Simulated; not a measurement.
# ClH9O12Si3Sn: single points with varied inputs, part 2 of 2

Gaussian basis; the settings change from run to run.

### 7 wPBEh/def2-mTZVPP

This run has high accuracy.

in.yaml

```yaml
crystal:
  periodic: [false, false, false]
  atoms:
    - {symbol: O, position_ang: [-1.754001, 4.145222, 0.340482]}
    - {symbol: Si, position_ang: [-1.550538, 2.558541, 0.084699]}
    - {symbol: O, position_ang: [-2.276083, 1.766645, 1.344013]}
    - {symbol: O, position_ang: [-2.261121, 2.085389, -1.281536]}
    - {symbol: O, position_ang: [0.041100, 2.175489, 0.095206]}
    - {symbol: Sn, position_ang: [0.844910, 0.571097, 0.792388]}
    - {symbol: Cl, position_ang: [0.747269, 0.612198, 3.077422]}
    - {symbol: O, position_ang: [-0.087882, -0.968279, 0.068685]}
    - {symbol: Si, position_ang: [-1.626210, -1.429983, -0.196599]}
    - {symbol: O, position_ang: [-2.022682, -0.710999, -1.627987]}
    - {symbol: O, position_ang: [-1.725209, -3.035184, -0.419758]}
    - {symbol: O, position_ang: [-2.618182, -1.014339, 1.013665]}
    - {symbol: O, position_ang: [2.620578, 0.401776, 0.101682]}
    - {symbol: Si, position_ang: [3.368941, -1.004592, -0.278479]}
    - {symbol: O, position_ang: [2.510203, -1.840829, -1.385577]}
    - {symbol: O, position_ang: [4.840269, -0.733919, -0.906473]}
    - {symbol: O, position_ang: [3.516977, -1.782037, 1.146785]}
    - {symbol: H, position_ang: [-1.298041, 4.763569, -0.231025]}
    - {symbol: H, position_ang: [-2.123319, 2.121923, 2.222801]}
    - {symbol: H, position_ang: [-2.147218, 1.162009, -1.560584]}
    - {symbol: H, position_ang: [-2.790543, -1.074194, -2.075249]}
    - {symbol: H, position_ang: [-1.917035, -3.573169, 0.349650]}
    - {symbol: H, position_ang: [-2.674646, -0.072328, 1.242081]}
    - {symbol: H, position_ang: [1.567984, -1.930546, -1.209591]}
    - {symbol: H, position_ang: [4.882459, -0.548130, -1.845459]}
    - {symbol: H, position_ang: [3.932010, -2.645329, 1.138748]}
basis:
  gaussian: {orbitals: def2-mTZVPP}
hamiltonian: {xc: {name: wPBEh}}
accuracy: high
```

Started as:

```
$ dft run in.yaml --threads 11 --pin off --events-out ev --progress --plain --max-ram 174080MiB --backend cuda --devices 0, --max-vram 75GiB
```

Standard output (excerpt; [...] marks lines left out):

```text
Functional definition: wPBEh
  name "wPBEh"
  cite "Heyd, Scuseria & Ernzerhof, J. Chem. Phys. 118, 8207 (2003) doi:10.1063/1.1564060"
  cite "Krukau, Vydrov, Izmaylov & Scuseria, J. Chem. Phys. 125, 224106 (2006) doi:10.1063/1.2404663"
  cite "Heyd & Scuseria, J. Chem. Phys. 120, 7274 (2004) doi:10.1063/1.1668634"
  cite "Ernzerhof & Perdew, J. Chem. Phys. 109, 3313 (1998) doi:10.1063/1.476928"
  cite "Perdew, Burke & Ernzerhof, Phys. Rev. Lett. 77, 3865 (1996) doi:10.1103/PhysRevLett.77.3865"
  parent pbe
[...]
9407 factors; integrals over basis functions are off by at most 1.8e-7 eV
231 factors; integrals over basis functions are off by at most 1.6e-9 eV
[...]
mean field -66693.44792429 eV, -2450.9390047750 hartree, gradient 7.2e-8 eV, S^2 0.000000; 0 other end points of the search recorded, 0 dependent functions left out
reference -66693.44793063 eV, -2450.9390050079 hartree; 93, 93 occupied and 384, 384 virtual orbitals, 9407 factors
Total energy: -66693.44793063 eV, -2450.9390050079 hartree
```

Run time: 9 s. Hardware: 1 × H100 with 11 threads of AMD EPYC 7R13, shared host.

### 8 PBEsol/def2-SVP

Options: a grid of angular degree 47.

Edit in.yaml of step 7 so:

```diff
@@ -30,4 +30,4 @@
 basis:
-  gaussian: {orbitals: def2-mTZVPP}
-hamiltonian: {xc: {name: wPBEh}}
-accuracy: high
+  gaussian: {orbitals: def2-SVP, final_grid: {core_spheres: 20, valence_spheres: 16, degree: 47}}
+hamiltonian: {xc: {name: PBEsol}}
+output: {forces: true}
```

Same command.

Standard output (excerpt; [...] marks lines left out):

```text
Functional definition: PBEsol
  name "PBEsol"
  cite "Perdew et al., Phys. Rev. Lett. 100, 136406 (2008) doi:10.1103/PhysRevLett.100.136406"
  cite "Perdew, Burke & Ernzerhof, Phys. Rev. Lett. 77, 3865 (1996) doi:10.1103/PhysRevLett.77.3865"
  parent pbesol
[...]
3312 factors; their error is unknown
[...]
mean field -66494.32713440 eV, -2443.6214507156 hartree, gradient 6.3e-5 eV, S^2 0.000000; 0 other end points of the search recorded, 0 dependent functions left out
[...]
reference -66494.32719482 eV, -2443.6214529358 hartree; 93, 93 occupied and 218, 218 virtual orbitals, 3312 factors
Total energy: -66494.32719482 eV, -2443.6214529358 hartree
Atom 0 at    -1.754001     4.145222     0.340482 Å, force    -0.495433     0.399015     0.651594 eV/Å
Atom 1 at    -1.550538     2.558541     0.084699 Å, force    -0.182695     0.039712    -0.131170 eV/Å
[...]
Atom 16 at     3.516977    -1.782037     1.146785 Å, force    -0.253150     0.317494     0.837703 eV/Å
Atom 17 at    -1.298041     4.763569    -0.231025 Å, force     0.375287     0.484297    -0.469650 eV/Å
Atom 18 at    -2.123319     2.121923     2.222801 Å, force     0.140942     0.276646     0.745803 eV/Å
Atom 19 at    -2.147218     1.162009    -1.560584 Å, force     0.113548    -0.913767    -0.250796 eV/Å
Atom 20 at    -2.790543    -1.074194    -2.075249 Å, force    -0.630542    -0.306998    -0.358760 eV/Å
Atom 21 at    -1.917035    -3.573169     0.349650 Å, force    -0.149079    -0.404755     0.624033 eV/Å
Atom 22 at    -2.674646    -0.072328     1.242081 Å, force    -0.004263     0.944463     0.199249 eV/Å
Atom 23 at     1.567984    -1.930546    -1.209591 Å, force    -0.842845    -0.014637     0.204003 eV/Å
Atom 24 at     4.882459    -0.548130    -1.845459 Å, force     0.016098     0.155823    -0.747585 eV/Å
Atom 25 at     3.932010    -2.645329     1.138748 Å, force     0.338235    -0.683146    -0.024172 eV/Å
Dipole moment:    -0.246756    -0.174991    -0.042744 e Å
```

Run time: 2.4 s. Hardware: 1 × H100 with 11 threads of AMD EPYC 7R13, shared host.

Largest force 1.082 eV/Å, dipole 1.47 D.

### 9 wB97/x2c-TZVPPall

Set apart from the defaults: a grid of angular degree 23, a point charge of 2.00 e beside it, high accuracy.

Edit in.yaml of step 8 so:

```diff
@@ -30,4 +30,5 @@
 basis:
-  gaussian: {orbitals: def2-SVP, final_grid: {core_spheres: 20, valence_spheres: 16, degree: 47}}
-hamiltonian: {xc: {name: PBEsol}}
+  gaussian: {orbitals: x2c-TZVPPall, final_grid: {core_spheres: 8, valence_spheres: 7, degree: 23}, point_charges: [{charge: 2.00, position_ang: [8.637, 0.335, 0.914]}]}
+hamiltonian: {xc: {name: wB97}}
+accuracy: high
 output: {forces: true}
```

The command is unchanged.

Standard output (excerpt; [...] marks lines left out):

```text
Functional definition: wB97
  name "wB97"
  cite "Chai & Head-Gordon, J. Chem. Phys. 128, 084106 (2008) doi:10.1063/1.2834918"
  cite "Becke, J. Chem. Phys. 107, 8554 (1997) doi:10.1063/1.475007"
[...]
  # The coefficients of nought are those of the uniform gas.
[...]
      + integral(e_c_pw_opposite_spin*poly(b97_u_opposite, 1, cos1, cos2, cos3, cos4))
13020 factors; integrals over basis functions are off by at most 6.0e-7 eV
1868 factors; integrals over basis functions are off by at most 2.4e-9 eV
[...]
mean field -229093.66090997 eV, -8419.0367531808 hartree, gradient 3.8e-8 eV, S^2 0.000000; 0 other end points of the search recorded, 0 dependent functions left out
[...]
reference -229093.66090820 eV, -8419.0367531158 hartree; 107, 107 occupied and 619, 619 virtual orbitals, 13020 factors
Total energy: -229093.66090820 eV, -8419.0367531158 hartree
Relativity: scalar
[...]
Atom 16 at     3.516977    -1.782037     1.146785 Å, force     0.709672    -0.063620     0.156374 eV/Å
Atom 17 at    -1.298041     4.763569    -0.231025 Å, force    -0.116241     0.039879     0.048765 eV/Å
Atom 18 at    -2.123319     2.121923     2.222801 Å, force    -0.128139    -0.009982    -0.016266 eV/Å
Atom 19 at    -2.147218     1.162009    -1.560584 Å, force    -0.108339     0.145776    -0.051616 eV/Å
Atom 20 at    -2.790543    -1.074194    -2.075249 Å, force     0.021606     0.046936    -0.028140 eV/Å
Atom 21 at    -1.917035    -3.573169     0.349650 Å, force    -0.050950    -0.033430    -0.088268 eV/Å
Atom 22 at    -2.674646    -0.072328     1.242081 Å, force    -0.127853    -0.137916     0.022849 eV/Å
Atom 23 at     1.567984    -1.930546    -1.209591 Å, force    -0.126148    -0.036606    -0.072700 eV/Å
Atom 24 at     4.882459    -0.548130    -1.845459 Å, force    -0.229149    -0.100616    -0.061660 eV/Å
Atom 25 at     3.932010    -2.645329     1.138748 Å, force    -0.278524    -0.114766     0.059798 eV/Å
Dipole moment:    -0.900505    -0.154149    -0.051896 e Å
```

It took 18 s on 1 × H100 with 11 threads of AMD EPYC 7R13, shared host; peak host memory 3.8 GiB.

Largest force 2.090 eV/Å, dipole 4.40 D.

### 10 The runs in one table

```csv
level,charge,multiplicity,geometry,functions,energy (eV),time
B3LYP/def2-SVPD,0,1,"shaken, point charge",479,-66681.106,8.5 s
RPBE/STO-3G,0,1,relaxed,132,-222440.213,1.9 s
B2GP-PLYP/x2c-TZVPPall,0,1,shaken,726,-229009.868,11 s
wB97X/def2-TZVP,0,3,"scaled, point charge",624,-66719.420,37 s
B2PLYP/def2-TZVPP,0,3,shaken,716,-66663.837,49 s
wPBEh/def2-mTZVPP,0,1,relaxed,477,-66693.448,9 s
PBEsol/def2-SVP,0,1,relaxed,311,-66494.327,2.4 s
wB97/x2c-TZVPPall,0,1,"relaxed, point charge",726,-229093.661,18 s
```

### 11 Outcome

The summary covers parts 1 to 2.

| quantity | value |
| --- | --- |
| runs | 8 |
| quickest | RPBE/STO-3G, 1.9 s |
| slowest | B2PLYP/def2-TZVPP, 49 s |
| spread of total energies, same state and geometry | 155945.9 eV |
| dipole, same state and geometry | 1.47 to 2.59 D |

What this shows: Run time spans a factor of 26, from RPBE/STO-3G to B2PLYP/def2-TZVPP. The jobs differ in tasks and options as well as level. The totals spread over 155946 eV; they can't be compared across methods or bases. At the PBE0-D4/def2-TZVP geometry and in the same state, runs without warnings or point charges leave forces up to 4.37 eV/Å (RPBE/STO-3G).
